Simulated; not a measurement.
**Si3C: a trial structure relaxed**

Aim: relax a trial structure of Si3C and see where it ends.

Program: an electronic-structure code. Level of theory: DFT PBE, scalar-relativistic, plane waves, PAW. These are calculated values, not measurements.

### Step 1. The starting structure

Symmetry: P-6m2, No. 187, hexagonal system. The conventional cell has a = 2.773 Å, b = 2.773 Å, c = 8.768 Å, α = 90.00°, β = 90.00°, γ = 120.00°. Si (site symmetry -6m2) is surrounded by 12 Si at 2.71 to 2.77 Å. Si (site symmetry 3m) has 9 Si at 2.71 to 2.77 Å and 3 C at 2.71 Å as nearest neighbours. Around C (site symmetry -6m2) lie 6 Si at 2.71 Å and 6 C at 2.77 Å.

Structure file:

```xyz
4
Lattice="2.7733 0.0000 0.0000 -1.3866 2.4017 0.0000 0.0000 0.0000 8.7681" Properties=species:S:1:pos:R:3 pbc="T T T"
Si    0.0000    1.6012    4.3841
Si    1.3866    0.8006    2.1920
Si    1.3866    0.8006    6.5761
C     0.0000    1.6012    0.0000
```


### Step 2. A first look at the guess

The input, input.yaml:

```yaml
crystal:
  lattice:
    - [2.77329234, 0.0, 0.0]
    - [-1.38664617, 2.40174162, 0.0]
    - [0.0, 0.0, 8.76813788]
  atoms:
    - { symbol: Si, position: [0.33333333, 0.66666667, 0.5] }
    - { symbol: Si, position: [0.66666667, 0.33333333, 0.25] }
    - { symbol: Si, position: [0.66666667, 0.33333333, 0.75] }
    - { symbol: C, position: [0.33333333, 0.66666667, 0.0] }
basis:
  ecutwfc: 420
kpoints:
  mp_grid: { grid: [6, 6, 2] }
hamiltonian:
  xc: pbe
scf:
  occupations: { method: gaussian, width: 0.1 }
  lower_state_search: "off"
output:
  forces: true
  stress: true
  eigenvalues: true
```

Command:

```
> dft run input.yaml --threads 1 --pin off --max-ram 2560MiB --backend cpu --events-out ev --progress --plain --runs-dir out
```

The program printed (excerpt; [...] marks lines left out):

```text
[...]
SCF converged after 7 iterations
Free energy (F): -2151.892161 eV
[...]
E sigma→0 (E₀):  -2151.888333 eV
Entropy (-TS):   -0.007656 eV (-1.914 meV/atom)
Fermi energy:    8.544009 eV
[...]
--- Forces (eV/Å), atoms counted from 1 ---
  atom   1  Si    -0.00000000     0.00000000     0.00000000
  atom   2  Si     0.00000000     0.00000000    -1.62879079
  atom   3  Si     0.00000000     0.00000000     1.62879079
  atom   4  C      0.00000000    -0.00000000     0.00000000
[...]
--- Stress (GPa, compression-positive) ---
      -10.989380       0.000000       0.000000
        0.000000     -10.989380       0.000000
        0.000000       0.000000     -15.272731
  P = ⅓ Tr σ = -12.4172 GPa (-124.172 kbar)
--- Band table (eV; the first three rows and the last of 14) ---
  k-point 0: bands = ["-5.3973", "-3.4406", "-3.3023", "1.2463", "2.7299", "9.7429", "10.5532", "11.6658", "11.6658", "16.5551", "16.5551", "17.3740", "17.8831", "17.8831", "18.0229", "18.0229"]
[...]
```

Run time: 3.2 s. Hardware: 1 thread of Intel Xeon at 2.50GHz (Skylake/Cascade Lake), shared host; peak memory 0.32 GiB.

Read-out: pressure -12.4 GPa, largest force 1.63 eV/Å, gap on this mesh none (metal). A guess like this is first relaxed loosely on the coarse mesh.

### Step 3. Spin check on a coarse mesh

input.yaml, as its differences from that of step 2:

```diff
@@ -9,3 +9,3 @@
     - { symbol: Si, position: [0.66666667, 0.33333333, 0.75] }
-    - { symbol: C, position: [0.33333333, 0.66666667, 0.0] }
+    - { symbol: C, position: [0.33333333, 0.66666667, 0.0], spin: 1.0 }
 basis:
@@ -23 +23,4 @@
   eigenvalues: true
+  populations: true
+magnetization:
+  spin_polarized: true
```

Command:

```
> dft run input.yaml --threads 1 --pin off --max-ram 2560MiB --backend cpu --events-out ev --progress --plain --runs-dir out
```

The program printed (excerpt; [...] marks lines left out):

```text
[...]
SCF converged after 18 iterations
Magnetization: -0.0000 μB (8.0000 up, 8.0000 down)
Absolute magnetization: 0.0000 μB (∫|ρ↑−ρ↓|, with the PAW one-centre terms)
Spin contamination: 0.0000 ħ² per cell (⟨S²⟩ above its minimum at these occupations)
[...]
--- Band table (eV; the first three rows and the last of 28) ---
  k-point 0 ↑: bands = ["-5.3973", "-3.4406", "-3.3022", "1.2463", "2.7299", "9.7429", "10.5531", "11.6658", "11.6658", "16.5551", "16.5551", "17.3740", "17.8830"]
[...]
--- Löwdin populations: 4 sites ---
  site symbol       q [e]    m [muB]
     0     Si      3.9127    -0.0000
     1     Si      3.7318     0.0000
     2     Si      3.7318     0.0000
     3      C      4.3317    -0.0000
  spilling = 0.018254 (of n_electrons = 16.000000)
```

Wall time 9.6 s (1 thread of Intel Xeon at 2.50GHz (Skylake/Cascade Lake), shared host); peak memory 0.33 GiB.

By site:

```
atom  Löwdin electrons
 Si1              3.91
 Si2              3.73
 Si3              3.73
  C4              4.33
```

The Löwdin counts miss 0.29 of the 16 electrons, which the atomic orbitals do not span, so they are no charges.

The same cell is solved with trial moments on C. The largest site moment that stays is 0.00 μB and the cell's total 0.00 μB. The workflow keeps spin only above 0.25 μB on a site, so the next run goes without spin.

### Step 4. A loose first relaxation

input.yaml, as its differences from that of step 3:

```diff
@@ -9,3 +9,3 @@
     - { symbol: Si, position: [0.66666667, 0.33333333, 0.75] }
-    - { symbol: C, position: [0.33333333, 0.66666667, 0.0], spin: 1.0 }
+    - { symbol: C, position: [0.33333333, 0.66666667, 0.0] }
 basis:
@@ -23,4 +23,6 @@
   eigenvalues: true
-  populations: true
-magnetization:
-  spin_polarized: true
+relax:
+  adjacent_minimum: "off"
+  f_tol: 0.04
+  max_steps: 70
+  cell: { stress_tol: 0.4 }
```

Command:

```
> dft run input.yaml --threads 1 --pin off --max-ram 2560MiB --backend cpu --events-out ev --progress --plain --runs-dir out
```

The program printed:

```text
Warning: RAYON_NUM_THREADS=1 ignored (pool sized by the plan → 1); use --threads N
Engine: dft, x86_64-unknown-linux-gnu
Pseudopotentials: kind: paw
Pseudopotential: Si, paw, valence charge 4, recommended cutoff 420 eV (normal), Si.paw
Pseudopotential: C, paw, valence charge 4, recommended cutoff 420 eV (normal), C.paw
Functional definition: PBE
  parameter kappa = 0.804
  parameter beta = 0.06672455060314922
  exchange = pbe_x(kappa = kappa, mu = beta*pi^2/3)
  correlation = pbe_c(beta = beta)
Crystal: 4 atoms, lattice volume = 58.402 Å³
Basis set: ecut = 420 eV, 1169 PW (Γ), exchange–correlation on 40×40×120 points (8 copies of the dense FFT grid, shifted against one another)
Bands: 12, of which v1, the nominal top of the filled ones, is band 8 counted from 1 (7 counted from 0)
Symmetry: 12 space group operations
Space group: P-6m2 (ITA 187), of the structure as read, at distance tolerance 3.9e-5 Å
k-points: 14 of 72 (time reversal used)
Non-local potential: Si, projectors of the file, l = 0: 2, l = 1: 2, l = 2: 2
Non-local potential: C, projectors of the file, l = 0: 2, l = 1: 2, l = 2: 1
PAW form: soft (Blöchl's): semilocal exchange-correlation on the pseudo side does not see the compensation charge
PAW one-centre angular grid: Si, 110 points (default); XC on 64 Gauss nodes
PAW one-centre angular grid: C, 110 points (default); XC on 64 Gauss nodes
Initial density: superposition of atomic densities (neutral atoms: chi_scale 0, normalization atom), corrected by the library's trained network
Initial wavefunctions: pseudopotential atomic-orbital guess
Functional: x = pbe(κ = 0.804, μ = 0.2195149727645171), c = pbe(β = 0.06672455060314922)
SCF iter   1: F=—  HF=-2151.893888 eV  |F-HF|=—  |Δ(HF+E_count)|=         —  Δρ=4.24e-3  dr2=4.30e-2  ethr=1.77e-3  ⟨swp⟩=6.1  Hψ=2464  notcnv=0  defer=1
automatic band count: the SCF goes on with 16 bands, as 12 were too few: the levels above may hold too much charge
preconditioner: auto → none  [insulator: Δε(μ)=0.187 eV  Ē_g=9.312 eV  σ=0.100 eV  W_gap=0.74  n_scr=6 (ndim 8)  ℏωp=19.4 eV  f_vac=0.000  D(μ)=1.47/eV (n_scr^D=4)  ε∞_Penn≈5.4]
SCF iter   2: F=—  HF=-2151.892547 eV  |F-HF|=—  |Δ(HF+E_count)|=   1.34e-3  Δρ=1.94e-3  dr2=8.81e-3  ethr=2.68e-4  ⟨swp⟩=1.0  Hψ=336  notcnv=0  defer=1
SCF iter   3: F=—  HF=-2151.892085 eV  |F-HF|=—  |Δ(HF+E_count)|=   4.63e-4  Δρ=1.05e-3  dr2=1.46e-3  ethr=5.51e-5  ⟨swp⟩=1.1  Hψ=193  notcnv=0  defer=1
SCF iter   4: F=—  HF=-2151.892116 eV  |F-HF|=—  |Δ(HF+E_count)|=   3.13e-5  Δρ=3.93e-4  dr2=1.49e-4  ethr=9.15e-6  ⟨swp⟩=1.0  Hψ=187  notcnv=0  defer=1
SCF iter   5: F=—  HF=-2151.892128 eV  |F-HF|=—  |Δ(HF+E_count)|=   1.23e-5  Δρ=8.31e-5  dr2=9.85e-6  ethr=9.29e-7  ⟨swp⟩=1.0  Hψ=187  notcnv=0  defer=1
SCF iter   6: F=—  HF=-2151.892161 eV  |F-HF|=—  |Δ(HF+E_count)|=   3.25e-5  Δρ=8.18e-6  dr2=3.30e-8  ethr=6.25e-10  ⟨swp⟩=7.8  Hψ=1088  notcnv=0
SCF iter   7: F=-2151.892161 eV  HF=-2151.892161 eV  |F-HF|=1.36e-8  |Δ(HF+E_count)|=   1.01e-8  Δρ=1.83e-6  dr2=1.46e-8  ethr=2.07e-10  ⟨swp⟩=2.0  Hψ=648  notcnv=0
SCF 1 converged in 7 iterations: F = -2151.892161 eV  dr2 = 1.46e-8
relax step   1: F+E_penalty+E_count = -2151.89216058 eV  Δ(F+E_penalty+E_count) = +0.000e0 eV  max|allowed force component| = 1.629e0 eV/Å  Δτ_max = 0.0000 Å  P = -12.417 GPa  Ω = 58.402 Å³  (7 SCF iters, dr2 threshold 1.00e-7 eV, accepted)
Crystal: 4 atoms, lattice volume = 52.779 Å³
Basis set: ecut = 420 eV, 1041 PW (Γ), exchange–correlation on 40×40×120 points (8 copies of the dense FFT grid, shifted against one another)
Bands: 16, of which v1, the nominal top of the filled ones, is band 8 counted from 1 (7 counted from 0)
Initial density: handed on by an earlier stage of this run
Initial wavefunctions: those handed on with the density
iter 1 solved again at ethr=9.98e-4 eV; its pass at ethr=3.10e-3 eV (dr2=1.60e-1 eV) is discarded
SCF iter   1: F=—  HF=-2152.902689 eV  |F-HF|=—  |Δ(HF+E_count)|=         —  Δρ=1.25e-2  dr2=1.59e-1  ethr=9.98e-4  ⟨swp⟩=1.4  Hψ=1605  notcnv=0
preconditioner: auto → none  [metal: Δε(μ)=0.099 eV  Ē_g=10.105 eV  σ=0.100 eV  W_gap=0.46  n_scr=4 (ndim 8)  ℏωp=20.4 eV  f_vac=0.000  D(μ)=1.43/eV (n_scr^D=4)]
SCF iter   2: F=—  HF=-2152.884654 eV  |F-HF|=—  |Δ(HF+E_count)|=   1.80e-2  Δρ=5.41e-3  dr2=3.01e-2  ethr=9.93e-4  ⟨swp⟩=1.6  Hψ=239  notcnv=0
SCF iter   3: F=—  HF=-2152.881436 eV  |F-HF|=—  |Δ(HF+E_count)|=   3.22e-3  Δρ=5.96e-4  dr2=2.42e-4  ethr=1.88e-4  ⟨swp⟩=1.0  Hψ=224  notcnv=0
SCF iter   4: F=—  HF=-2152.881508 eV  |F-HF|=—  |Δ(HF+E_count)|=   7.19e-5  Δρ=3.21e-4  dr2=3.63e-4  ethr=1.51e-6  ⟨swp⟩=2.4  Hψ=311  notcnv=0
SCF iter   5: F=—  HF=-2152.881485 eV  |F-HF|=—  |Δ(HF+E_count)|=   2.25e-5  Δρ=8.40e-5  dr2=2.72e-6  ethr=1.51e-6  ⟨swp⟩=1.1  Hψ=225  notcnv=0
SCF iter   6: F=-2152.881487 eV  HF=-2152.881487 eV  |F-HF|=6.34e-8  |Δ(HF+E_count)|=   1.53e-6  Δρ=7.37e-6  dr2=8.25e-8  ethr=2.50e-9  ⟨swp⟩=6.1  Hψ=1100  notcnv=0
SCF 2 converged in 6 iterations: F = -2152.881487 eV  dr2 = 8.25e-8
relax step   2: F+E_penalty+E_count = -2152.88148678 eV  Δ(F+E_penalty+E_count) = -9.893e-1 eV  max|allowed force component| = 1.533e0 eV/Å  Δτ_max = 0.1833 Å  P = -9.170 GPa  Ω = 52.779 Å³  energy of the carried Pulay correction = +3.396e-3 eV  (6 SCF iters, dr2 threshold 4.00e-7 eV, accepted)
Crystal: 4 atoms, lattice volume = 49.010 Å³
Basis set: ecut = 420 eV, 981 PW (Γ), exchange–correlation on 40×40×120 points (8 copies of the dense FFT grid, shifted against one another)
SCF iter   1: F=—  HF=-2153.851518 eV  |F-HF|=—  |Δ(HF+E_count)|=         —  Δρ=3.86e-2  dr2=3.31e0  ethr=3.10e-3  ⟨swp⟩=5.9  Hψ=1280  notcnv=0  defer=5
preconditioner: auto → none  [insulator: Δε(μ)=0.138 eV  Ē_g=10.968 eV  σ=0.100 eV  W_gap=0.59  n_scr=4 (ndim 8)  ℏωp=21.2 eV  f_vac=0.000  D(μ)=1.05/eV (n_scr^D=4)  ε∞_Penn≈4.7]
SCF iter   2: F=—  HF=-2153.676518 eV  |F-HF|=—  |Δ(HF+E_count)|=   1.75e-1  Δρ=1.50e-2  dr2=1.19e0  ethr=3.10e-3  ⟨swp⟩=2.4  Hψ=378  notcnv=0  defer=37
SCF iter   3: F=—  HF=-2153.596644 eV  |F-HF|=—  |Δ(HF+E_count)|=   7.99e-2  Δρ=9.98e-3  dr2=2.08e-1  ethr=3.10e-3  ⟨swp⟩=2.1  Hψ=298  notcnv=0  defer=33
SCF iter   4: F=—  HF=-2153.590568 eV  |F-HF|=—  |Δ(HF+E_count)|=   6.08e-3  Δρ=4.12e-3  dr2=6.65e-2  ethr=1.30e-3  ⟨swp⟩=1.0  Hψ=249  notcnv=0  defer=40
SCF iter   5: F=—  HF=-2153.588738 eV  |F-HF|=—  |Δ(HF+E_count)|=   1.83e-3  Δρ=1.82e-3  dr2=1.48e-2  ethr=4.16e-4  ⟨swp⟩=1.0  Hψ=181  notcnv=0  defer=42
SCF iter   6: F=—  HF=-2153.588215 eV  |F-HF|=—  |Δ(HF+E_count)|=   5.24e-4  Δρ=3.15e-4  dr2=4.41e-4  ethr=9.24e-5  ⟨swp⟩=1.0  Hψ=181  notcnv=0  defer=42
SCF iter   7: F=—  HF=-2153.588206 eV  |F-HF|=—  |Δ(HF+E_count)|=   8.48e-6  Δρ=1.74e-4  dr2=1.28e-4  ethr=2.76e-6  ⟨swp⟩=1.0  Hψ=181  notcnv=0  defer=42
SCF iter   8: F=—  HF=-2153.588193 eV  |F-HF|=—  |Δ(HF+E_count)|=   1.33e-5  Δρ=5.94e-6  dr2=6.48e-8  ethr=2.50e-9  ⟨swp⟩=8.9  Hψ=1309  notcnv=0
SCF iter   9: F=-2153.588193 eV  HF=-2153.588193 eV  |F-HF|=1.71e-7  |Δ(HF+E_count)|=   6.73e-9  Δρ=7.04e-6  dr2=1.78e-7  ethr=4.05e-10  ⟨swp⟩=2.0  Hψ=571  notcnv=0
the search or the solves at the SCF's close seem to have found levels that the self-consistency loop had missed (the run counts 1). By its estimate they hold under 1e-12 electrons; where the run keeps them, the occupations were computed again with them
SCF 3 converged in 9 iterations: F = -2153.588193 eV  dr2 = 1.78e-7
relax step   3: F+E_penalty+E_count = -2153.58819288 eV  Δ(F+E_penalty+E_count) = -7.067e-1 eV  max|allowed force component| = 1.616e0 eV/Å  Δτ_max = 0.1935 Å  P = -3.507 GPa  Ω = 49.010 Å³  energy of the carried Pulay correction = +5.872e-3 eV  (9 SCF iters, dr2 threshold 4.00e-7 eV, accepted)
[... from here on, the SCF cycles and remarks between the steps are left out ...]
relax step   4: F+E_penalty+E_count = -2154.39458415 eV  Δ(F+E_penalty+E_count) = -8.064e-1 eV  max|allowed force component| = 2.031e0 eV/Å  Δτ_max = 0.1954 Å  P = +4.541 GPa  Ω = 46.471 Å³  energy of the carried Pulay correction = +7.640e-3 eV  (10 SCF iters, dr2 threshold 4.00e-7 eV, accepted)
relax step   5: F+E_penalty+E_count = -2154.94644954 eV  Δ(F+E_penalty+E_count) = -5.519e-1 eV  max|allowed force component| = 4.022e-2 eV/Å  Δτ_max = 0.1951 Å  P = +14.405 GPa  Ω = 46.093 Å³  energy of the carried Pulay correction = +7.911e-3 eV  (6 SCF iters, dr2 threshold 4.00e-7 eV, accepted)
relax step   6: F+E_penalty+E_count = -2155.11401573 eV  Δ(F+E_penalty+E_count) = -1.676e-1 eV  max|allowed force component| = 2.136e0 eV/Å  Δτ_max = 0.0756 Å  P = +7.304 GPa  Ω = 50.147 Å³  energy of the carried Pulay correction = +5.107e-3 eV  (6 SCF iters, dr2 threshold 4.00e-7 eV, accepted)
relax step   7: F+E_penalty+E_count = -2155.12180014 eV  Δ(F+E_penalty+E_count) = -7.784e-3 eV  max|allowed force component| = 1.015e0 eV/Å  Δτ_max = 0.0658 Å  P = -7.126 GPa  Ω = 55.134 Å³  energy of the carried Pulay correction = +1.933e-3 eV  (7 SCF iters, dr2 threshold 4.00e-7 eV, accepted)
relax step   8: F+E_penalty+E_count = -2155.24735112 eV  Δ(F+E_penalty+E_count) = -1.256e-1 eV  max|allowed force component| = 2.057e-1 eV/Å  Δτ_max = 0.0216 Å  P = -0.406 GPa  Ω = 51.919 Å³  energy of the carried Pulay correction = +3.946e-3 eV  (6 SCF iters, dr2 threshold 4.00e-7 eV, accepted)
relax step   9: F+E_penalty+E_count = -2155.24863430 eV  Δ(F+E_penalty+E_count) = -1.283e-3 eV  max|allowed force component| = 6.302e-2 eV/Å  Δτ_max = 0.0073 Å  P = +0.101 GPa  Ω = 51.902 Å³  energy of the carried Pulay correction = +3.957e-3 eV  (6 SCF iters, dr2 threshold 4.00e-7 eV, accepted)
relax step  10: F+E_penalty+E_count = -2155.24878735 eV  Δ(F+E_penalty+E_count) = -1.530e-4 eV  max|allowed force component| = 1.745e-2 eV/Å  Δτ_max = 0.0013 Å  P = -0.054 GPa  Ω = 51.923 Å³  energy of the carried Pulay correction = +3.943e-3 eV  (6 SCF iters, dr2 threshold 4.00e-7 eV, accepted)
Basis set: ecut = 420 eV, 1021 PW (Γ), exchange–correlation on 40×40×108 points (8 copies of the dense FFT grid, shifted against one another)
Initial wavefunctions: pseudopotential atomic-orbital guess (no wavefunctions were taken with the density)
iter 1 solved again at ethr=3.03e-7 eV; its pass at ethr=3.10e-3 eV (dr2=4.85e-5 eV) is discarded
SCF iter   1: F=—  HF=-2155.247479 eV  |F-HF|=—  |Δ(HF+E_count)|=         —  Δρ=1.57e-4  dr2=1.63e-6  ethr=3.03e-7  ⟨swp⟩=3.1  Hψ=1904  notcnv=0
preconditioner: auto → none  [insulator: Δε(μ)=0.281 eV  Ē_g=11.330 eV  σ=0.100 eV  W_gap=0.53  n_scr=4 (ndim 8)  ℏωp=20.6 eV  f_vac=0.000  D(μ)=1.08/eV (n_scr^D=4)  ε∞_Penn≈4.3]
SCF iter   2: F=—  HF=-2155.247503 eV  |F-HF|=—  |Δ(HF+E_count)|=   2.47e-5  Δρ=7.88e-5  dr2=3.35e-7  ethr=1.02e-8  ⟨swp⟩=2.3  Hψ=325  notcnv=0
SCF iter   3: F=—  HF=-2155.247505 eV  |F-HF|=—  |Δ(HF+E_count)|=   1.58e-6  Δρ=6.74e-6  dr2=2.86e-9  ethr=2.10e-9  ⟨swp⟩=2.1  Hψ=321  notcnv=0
iter 4 did not close the SCF: its close was put off for the readings that it lacked (scf_convergence_deferred on its scf_iter line)
SCF iter   4: F=-2155.247505 eV  HF=-2155.247505 eV  |F-HF|=1.23e-11  |Δ(HF+E_count)|=   1.23e-8  Δρ=4.39e-7  dr2=6.53e-11  ethr=1.79e-11  ⟨swp⟩=2.1  Hψ=332  notcnv=0
iter 5 did not close the SCF: its close was put off for the readings that it lacked (scf_convergence_deferred on its scf_iter line)
SCF iter   5: F=-2155.247505 eV  HF=-2155.247505 eV  |F-HF|=4.55e-13  |Δ(HF+E_count)|=  1.86e-11  Δρ=9.81e-8  dr2=2.94e-12  ethr=1.00e-12  ⟨swp⟩=1.0  Hψ=224  notcnv=0
SCF iter   6: F=-2155.247505 eV  HF=-2155.247505 eV  |F-HF|=4.55e-13  |Δ(HF+E_count)|=  1.82e-12  Δρ=2.73e-8  dr2=2.08e-13  ethr=1.00e-12  ⟨swp⟩=1.4  Hψ=519  notcnv=0
SCF 11 converged in 6 iterations: F = -2155.247505 eV  dr2 = 2.08e-13
relax step  11: F+E_penalty+E_count = -2155.24750490 eV  Δ(F+E_penalty+E_count) = +1.282e-3 eV  max|allowed force component| = 1.636e-2 eV/Å  Δτ_max = 0.0000 Å  P = -0.092 GPa  Ω = 51.923 Å³  stress off target by 2.72e-1 GPa  SCF on the basis re-selected at this cell (its energy is not comparable with the rows above)  (6 SCF iters)
basis re-selected at this cell: Δ(F+E_penalty+E_count) = +1.282e-3 eV, ΔP = -0.038 GPa vs the last step (what re-selecting the basis moved, of the pressure what is left beyond the Pulay correction that the steps carried, after the strain that the cell walked since its last selection, with what the two solves' SCF thresholds leave and, on support functions, any second-order correction that the steps lacked; it is no measure of the basis error at this ecutwfc). The dense FFT grid was sized anew with the basis: this SCF ran on 20×20×54 points, the steps before it on 20×20×60, so part of this shift can come from that change (see relax.cell in the input reference). This SCF's stress stands 2.72e-1 GPa from its target on what of the cell is left free (relax.cell.stress_tol is 4.00e-1 GPa) and its largest allowed force component is 1.64e-2 eV/Å (relax.f_tol is 4.00e-2 eV/Å): within both
SCF converged after 6 iterations
Free energy (F): -2155.247505 eV
Harris-Foulkes:  -2155.247505 eV  (|F-HF|=4.55e-13)
Internal energy: -2155.242087 eV  (E = F + TS)
E sigma→0 (E₀):  -2155.244796 eV
Entropy (-TS):   -0.005418 eV (-1.355 meV/atom)
Fermi energy:    9.928039 eV
--- Per-component energies (eV) ---
  E_band       = 61.212749
  E_kinetic    = 215.028315
  E_local      = -267.384759  (includes V_loc(G=0)·N_el)
  E_nonlocal   = 102.065020
  E_hartree    = 113.505171
  E_xc         = -216.237696
  E_vxc        = -203.344476  (∫ρ·V_xc dr)
  E_paw        = -1635.514647  (= ΣΔE_a)
  E_vpaw       = -12.161721  (= ΣTr[D̂ρ^β])
  E_aug_tail   = 0.000029  (compensation charges beyond the density's cutoff)
  E_ewald      = -466.703520
  E_smearing   = -0.005418  (= −TS)
  E_closure    = 0.000000  (closes the sum)
  Σ components = -2155.247505   (vs F -2155.247505, Δ=0.00e0)
--- Forces (eV/Å), atoms counted from 1 ---
  atom   1  Si    -0.00000000    -0.00000000     0.00000000
  atom   2  Si     0.00000000    -0.00000000    -0.01636452
  atom   3  Si     0.00000000    -0.00000000     0.01636452
  atom   4  C      0.00000000     0.00000000     0.00000000
  max |Σ_I F_I| component: 3.33e-16 eV/Å
--- Stress (GPa, compression-positive) ---
       -0.001910      -0.000000       0.000000
        0.000000      -0.001910       0.000000
        0.000000       0.000000      -0.272411
  P = ⅓ Tr σ = -0.0921 GPa (-0.921 kbar)
--- Band table (eV; the first three rows and the last of 14) ---
  k-point 0: bands = ["-7.0798", "-1.7095", "-1.5559", "5.0697", "5.3965", "9.6909", "9.6909", "13.9084", "16.6121", "17.7521", "17.7521", "17.7558", "19.1950", "19.1950", "19.5714", "19.5714"]
  k-point 1: bands = ["-7.0674", "-2.5367", "0.0382", "2.3191", "9.3054", "9.6910", "9.6910", "10.6781", "16.6237", "17.7908", "17.7908", "18.8064", "18.8064", "19.6653", "19.9486", "19.9486"]
  k-point 2: bands = ["-6.4743", "-1.0555", "-0.8821", "5.6700", "5.9645", "6.9969", "8.8719", "13.3345", "14.3711", "15.5074", "16.0860", "17.1178", "17.5858", "18.3782", "19.2434", "19.2821"]
  k-point 13: bands = ["-1.5710", "0.3673", "2.4844", "3.9060", "5.6884", "6.4172", "6.5105", "9.0181", "9.0465", "9.1600", "9.6681", "11.3436", "16.1319", "16.5200", "17.3431", "18.7432"]
--- Relaxed structure (10 steps of the walk, 10 accepted, 1 SCFs on fresh bases) ---
  F+E_penalty+E_count = -2155.24750490 eV   max|allowed force component| = 1.636e-2 eV/Å   (the final SCF, on the basis selected at the relaxed cell)
  cell:  # Å, volume = 51.9232 Å³
    - [2.7998714850302644, 1.1747489879936624e-32, 0.0]
    - [-1.3999357425151322, 2.4247598333678706, 0.0]
    - [0.0, 0.0, 7.648114772225358]
  atoms:
    - { symbol: Si, position: [0.3333333333333334, 0.6666666666666667, 0.5] }
    - { symbol: Si, position: [0.6666666666666667, 0.33333333333333337, 0.15822283641785054] }
    - { symbol: Si, position: [0.6666666666666667, 0.33333333333333337, 0.8417771635821497] }
    - { symbol: C, position: [0.3333333333333334, 0.6666666666666667, 3.956880011966252e-19] }
```

Wall time 35 s (1 thread of Intel Xeon at 2.50GHz (Skylake/Cascade Lake), shared host); peak memory 0.34 GiB.

Step by step:

| step | energy from step 1 (eV/cell) | largest force component (eV/Å) | pressure (GPa) | volume (Å³) |
| --- | --- | --- | --- | --- |
| 1 | 0.0000 | 1.6288 | -12.42 | 58.40 |
| 2 | -0.9893 | 1.5326 | -9.17 | 52.78 |
| 3 | -1.6960 | 1.6163 | -3.51 | 49.01 |
| 4 | -2.5024 | 2.0312 | 4.54 | 46.47 |
| 5 | -3.0543 | 0.0402 | 14.41 | 46.09 |
| 6 | -3.2219 | 2.1363 | 7.30 | 50.15 |
| 7 | -3.2296 | 1.0154 | -7.13 | 55.13 |
| 8 | -3.3552 | 0.2057 | -0.41 | 51.92 |
| 9 | -3.3565 | 0.0630 | 0.10 | 51.90 |
| 10 | -3.3566 | 0.0174 | -0.05 | 51.92 |
| 11 | -3.3553 | 0.0164 | -0.09 | 51.92 |

Step 1 is the start. Step 11 repeats the geometry before it on a plane-wave basis chosen anew for that cell, so its energy need not be comparable with the rows above.

|  | before | after | change |
| --- | --- | --- | --- |
| a (Å) | 2.773 | 2.800 | +1.0 % |
| b (Å) | 2.773 | 2.800 | +1.0 % |
| c (Å) | 8.768 | 7.648 | -12.8 % |
| volume (Å³/atom) | 14.60 | 12.98 | -11.1 % |
| shortest distance (Å) | 2.715 | 2.019 | -25.6 % |
| space group (0.01 Å) | P-6m2 | P-6m2 | same |

The run keeps the 12 symmetry operations of the start, so it could not have lowered the symmetry.

(Part 1 of 3 ends here.)
